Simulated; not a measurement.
# ZnO: stress in a strained cell, part 2 of 2

Aim: deform ZnO (zz strain of -1 %) and compute stress, forces and field gradients with LAPW, PAW and all-electron datasets made for the crystal.

DFT LDA; a database cell (COD). «Crystal datasets» are all-electron PAW datasets made for this crystal.

## (5) Datasets made for this crystal

Input file input.yaml:

```yaml
crystal:
  lattice:
    - [3.2493987239, 0.0, 0.0]
    - [-1.6246993619, 2.8140618419, 0.0]
    - [0.0, 0.0, 5.151762]
  atoms:
    - { symbol: Zn, position: [0.3333333333, 0.6666666667, 0.0] }
    - { symbol: Zn, position: [0.6666666667, 0.3333333333, 0.5] }
    - { symbol: O, position: [0.3333333333, 0.6666666667, 0.3821] }
    - { symbol: O, position: [0.6666666667, 0.3333333333, 0.8821] }
kpoints:
  mp_grid: { grid: [8, 8, 5] }
scf:
  occupations: { method: fermi_dirac, width: 0.01 }
hamiltonian:
  xc: lda
  pseudopotentials: { kind: all_electron, datasets: crystal }
output:
  forces: true
  stress: true
  eigenvalues: true
  efg: { contact_densities: true }
```

The run is started by

```
$ dft run input.yaml --threads 1 --pin off --max-ram 4096MiB --backend cpu --events-out ev --progress --plain --runs-dir out
```

Standard output:

```text
hamiltonian.pseudopotentials.datasets: crystal makes datasets for this crystal and solves the spheres of its atoms anew in each pass: cutoff 460.0 eV, the density's 1840.0 eV; for an error of 0.50 meV an atom under PBE, 2.0 meV for the cell; an energy difference from a run of another recipe may be off by several times the error for the cell, under r2SCAN by more, where some 0.1 meV an atom stays at smaller errors; O in spheres of 0.905 Å, 6 of its electrons in bands; Zn in spheres of 1.058 Å, 12 of its electrons in bands, 8 on its site; only band paths and densities of states list, in semicore columns, the levels of the semicore shells that are solved separately: 3s of Zn, 3p of Zn
Engine: dft
Pseudopotentials: kind: all_electron
Pseudopotential: Zn, paw, valence charge 20, recommended cutoff 460 eV (normal), Koelling and Harmon's equation, gaussian nucleus
Pseudopotential: O, paw, valence charge 6, recommended cutoff 460 eV (normal), Koelling and Harmon's equation, gaussian nucleus
Functional definition: SPW92
  exchange = slater_x
  correlation = pw_c
Crystal: 4 atoms, lattice volume = 47.108 Å³
Basis set: ecut = 460 eV, 1087 PW (Γ)
Bands: 22, of which v1, the nominal top of the filled ones, is band 18 counted from 1 (17 counted from 0)
Symmetry: 12 space group operations
Space group: P63mc (ITA 186), of the structure as read, at distance tolerance 3.6e-5 Å
k-points: 30 of 320 (time reversal used)
Non-local potential: Zn, projectors of the file, l = 0: 1, l = 1: 1, l = 2: 2
Non-local potential: O, projectors of the file, l = 0: 1, l = 1: 2
PAW form: soft (Blöchl's): semilocal exchange-correlation on the pseudo side does not see the compensation charge
PAW one-centre angular grid: Zn, 590 points (default); XC on its mesh's 1837 points in the sphere
PAW one-centre angular grid: O, 110 points (default); XC on its mesh's 1911 points in the sphere
Initial density: superposition of atomic densities (neutral atoms: chi_scale 0, normalization atom)
Initial wavefunctions: pseudopotential atomic-orbital guess
Functional: x = slater, c = lda
iter 1 solved again at ethr=2.73e-2 eV; its pass at ethr=1.00e-1 eV (dr2=9.82e0 eV) is discarded
SCF iter   1: F=—  HF=-101676.886807 eV  |F-HF|=—  |Δ(HF+E_count)|=         —  Δρ=1.40e-1  dr2=9.94e0  ethr=2.73e-2  ⟨swp⟩=2.0  Hψ=3375  notcnv=0
preconditioner: auto → Resta (q_TF=auto, 2.609 Å⁻¹)  ε∞=7.7  [insulator: Δε(μ)=1.518 eV  Ē_g=12.497 eV  σ=0.010 eV  W_gap=1.00  n_scr=22 (ndim 8)  ℏωp=32.5 eV  f_vac=0.000  D(μ)=0.00/eV (n_scr^D=0)  ε∞_Penn≈7.7]
iter 2 solved again at ethr=1.33e-3 eV; its pass at ethr=2.73e-2 eV (dr2=4.77e-1 eV) is discarded
SCF iter   2: F=—  HF=-101674.319360 eV  |F-HF|=—  |Δ(HF+E_count)|=    2.57e0  Δρ=4.40e-2  dr2=4.74e-1  ethr=1.33e-3  ⟨swp⟩=2.4  Hψ=2898  notcnv=0  defer=3
SCF iter   3: F=—  HF=-101674.166679 eV  |F-HF|=—  |Δ(HF+E_count)|=   1.53e-1  Δρ=2.42e-2  dr2=1.99e-1  ethr=1.32e-3  ⟨swp⟩=2.0  Hψ=1321  notcnv=0  defer=1
SCF iter   4: F=—  HF=-101674.133927 eV  |F-HF|=—  |Δ(HF+E_count)|=   3.28e-2  Δρ=1.24e-2  dr2=4.05e-2  ethr=5.53e-4  ⟨swp⟩=3.2  Hψ=2072  notcnv=0  defer=1
SCF iter   5: F=—  HF=-101674.105437 eV  |F-HF|=—  |Δ(HF+E_count)|=   2.85e-2  Δρ=3.10e-3  dr2=3.36e-3  ethr=1.13e-4  ⟨swp⟩=3.0  Hψ=1874  notcnv=0  defer=1
SCF iter   6: F=—  HF=-101674.107567 eV  |F-HF|=—  |Δ(HF+E_count)|=   2.13e-3  Δρ=6.14e-4  dr2=2.10e-4  ethr=9.33e-6  ⟨swp⟩=2.2  Hψ=1625  notcnv=0  defer=1
SCF iter   7: F=—  HF=-101674.107590 eV  |F-HF|=—  |Δ(HF+E_count)|=   2.31e-5  Δρ=3.01e-4  dr2=3.98e-5  ethr=5.83e-7  ⟨swp⟩=2.0  Hψ=1205  notcnv=0  defer=1
SCF iter   8: F=—  HF=-101674.107602 eV  |F-HF|=—  |Δ(HF+E_count)|=   1.24e-5  Δρ=7.49e-5  dr2=2.03e-6  ethr=1.10e-7  ⟨swp⟩=3.1  Hψ=1344  notcnv=0  defer=1
SCF iter   9: F=-101674.107602 eV  HF=-101674.107602 eV  |F-HF|=6.64e-8  |Δ(HF+E_count)|=   1.96e-7  Δρ=1.50e-5  dr2=9.47e-8  ethr=5.65e-9  ⟨swp⟩=3.0  Hψ=1546  notcnv=0  defer=1
SCF 1 converged in 9 iterations: F = -101674.107601 eV  dr2 = 9.47e-8
  Residual-converged pass: ⟨swp⟩=3.5  Hψ=1556  notcnv=0  max |occ|·‖R‖ = 6.7e-6 eV (tolerance 6.7e-6 eV)  dr2=9.58e-8  dr2_onsite=7.65e-8  max |Δocc| = 7.4e-22
SCF converged after 9 iterations
Free energy (F): -101674.107601 eV
Harris-Foulkes:  -101674.107601 eV  (|F-HF|=6.64e-8)
Internal energy: -101674.107601 eV  (E = F + TS)
E sigma→0 (E₀):  -101674.107601 eV
Past the cutoff: the bands carry plane waves up to 1.75 times it, of which those up to 1.5 times it add -0.000144 eV an atom, each by itself; the spheres take 0.000296 eV an atom off the energy for waves past 1.75 times it
By the cutoff:   a pressure is off by up to 0.009 GPa (1.2 times the spheres' own share and the shells' term, over an atom's volume, and 0.004 GPa: a bound that held against runs at twice the plane waves)
Past the cutoffs: a stress includes 0.0015 GPa for waves and charges beyond them, in addition to the slope of what the spheres take
In the spheres:  the bands' charges fall short by 6.9e-7 e at most (sound up to 1e-3), those of shells solved beside the bands by 8.7e-8 e (sound up to 5e-4)
Fermi energy:    9.179201 eV
--- Per-component energies (eV) ---
  The terms above E_closure are by the made datasets' own strengths, without shells solved beside the bands.
--- Forces (eV/Å), atoms counted from 1 ---
  atom   1  Zn     0.00000000     0.00000000    -0.03788647
  atom   2  Zn    -0.00000000    -0.00000000    -0.03788647
  atom   3  O     -0.00000000     0.00000000     0.03788728
  atom   4  O      0.00000000    -0.00000000     0.03788728
  max |Σ_I F_I| component: 1.62e-6 eV/Å
--- Stress (GPa, compression-positive) ---
       -6.634301      -0.000000       0.000000
       -0.000000      -6.634301       0.000000
        0.000000       0.000000      -3.856071
  P = ⅓ Tr σ = -5.7082 GPa (-57.082 kbar)
  It holds what live shells' own plane waves past their cutoff add
--- PAW observables at the nuclei: V_zz in 10²¹ V/m², potentials from the cell's mean, atoms counted from 1 ---
  atom   1  Zn V_zz =    +0.283614   η = 0.0000   by run symmetry: allowed
            electrostatic potential = -3941.283079 V   contact ρ = 165797.370010 e/Å³
  atom   2  Zn V_zz =    +0.283614   η = 0.0000   by run symmetry: allowed
            electrostatic potential = -3941.283079 V   contact ρ = 165797.370010 e/Å³
  atom   3  O  V_zz =    -0.451506   η = 0.0000   by run symmetry: allowed
            electrostatic potential = -621.383262 V   contact ρ = 2125.082554 e/Å³
  atom   4  O  V_zz =    -0.451506   η = 0.0000   by run symmetry: allowed
            electrostatic potential = -621.383262 V   contact ρ = 2125.082554 e/Å³
--- Band table (eV; the first three rows and the last of 30) ---
  k-point 0: bands = ["-9.0790", "-8.2706", "2.9674", "2.9674", "3.0496", "3.0844", "3.1575", "3.1575", "4.1539", "4.1539", "4.3817", "4.3817", "4.6758", "7.9597", "7.9597", "8.7149", "8.7881", "8.7881", "9.5634", "13.8748"]
  k-point 1: bands = ["-9.0058", "-8.3519", "2.9135", "2.9709", "2.9758", "2.9758", "3.1287", "3.1287", "4.1843", "4.1843", "4.3697", "4.3697", "5.1340", "7.9969", "8.0404", "8.0404", "8.7110", "8.7110", "10.4118", "13.5813"]
  k-point 2: bands = ["-8.8104", "-8.5607", "2.7632", "2.8180", "3.0073", "3.0073", "3.0651", "3.0651", "4.2557", "4.2557", "4.3272", "4.3272", "6.0538", "7.0401", "8.2505", "8.2505", "8.5070", "8.5070", "11.6348", "12.7713"]
  k-point 29: bands = ["-8.1747", "-8.1418", "2.8487", "2.8939", "3.1782", "3.3411", "3.6755", "3.6797", "4.1978", "4.2263", "4.6231", "4.6681", "4.9780", "5.0800", "5.8921", "6.4715", "7.4088", "7.6085", "15.7988", "16.1382"]
```

Wall time 6.4 s (1 thread of AMD EPYC 9R45 (Zen 5), shared host); peak memory 0.75 GiB.

This run gives: pressure -5.71 GPa; gap on the k mesh 0.78 eV; largest force 0.038 eV/Å; Vzz Zn1 0.28 (η = 0.00), O3 -0.45 (η = 0.00) (10²¹ V/m²).

## (6) Side by side

Stress (GPa, compression positive):

```csv
method,xx,yy,zz,yz,xz,xy
LAPW,-6.63,-6.63,-3.85,0.00,0.00,0.00
PAW,-6.66,-6.66,-3.88,0.00,0.00,0.00
crystal datasets,-6.63,-6.63,-3.86,0.00,0.00,0.00
```

Forces (eV/Å):

```csv
atom,LAPW x,LAPW y,LAPW z,PAW x,PAW y,PAW z,crystal datasets x,crystal datasets y,crystal datasets z
Zn1,0.000,0.000,-0.038,0.000,0.000,-0.038,0.000,0.000,-0.038
Zn2,0.000,0.000,-0.038,0.000,0.000,-0.038,0.000,0.000,-0.038
O3,0.000,0.000,0.038,0.000,0.000,0.038,0.000,0.000,0.038
O4,0.000,0.000,0.038,0.000,0.000,0.038,0.000,0.000,0.038
```

| method | pressure (GPa) | gap on the k mesh (eV) | largest force (eV/Å) | Vzz Zn1 (10²¹ V/m²) | Vzz O3 (10²¹ V/m²) | SCF cycles, by the record's count |
| --- | --- | --- | --- | --- | --- | --- |
| LAPW | -5.71 | 0.78 | 0.038 | – | – | 9 |
| PAW | -5.74 | 0.76 | 0.038 | 0.31 | -0.46 | 7 |
| crystal datasets | -5.71 | 0.78 | 0.038 | 0.28 | -0.45 | 9 |

## (7) Results

This closing draws on all 2 parts.

| quantity | value |
| --- | --- |
| pressure | LAPW -5.71, PAW -5.74, crystal datasets -5.71 GPa |
| largest shear or deviatoric stress (LAPW) | 1.85 GPa |

In words: The largest part of the stress beyond the pressure is 1.85 GPa in size, in the zz component; the atoms are carried along and not relaxed. No run of the undeformed cell stands beside it, so pressure and stress hold what the given cell had before the change, as far as its symmetry allows. PAW: stress within 0.04 GPa of LAPW, forces within 1 meV/Å. Crystal datasets: stress within 0.01 GPa of LAPW, forces within 1 meV/Å.
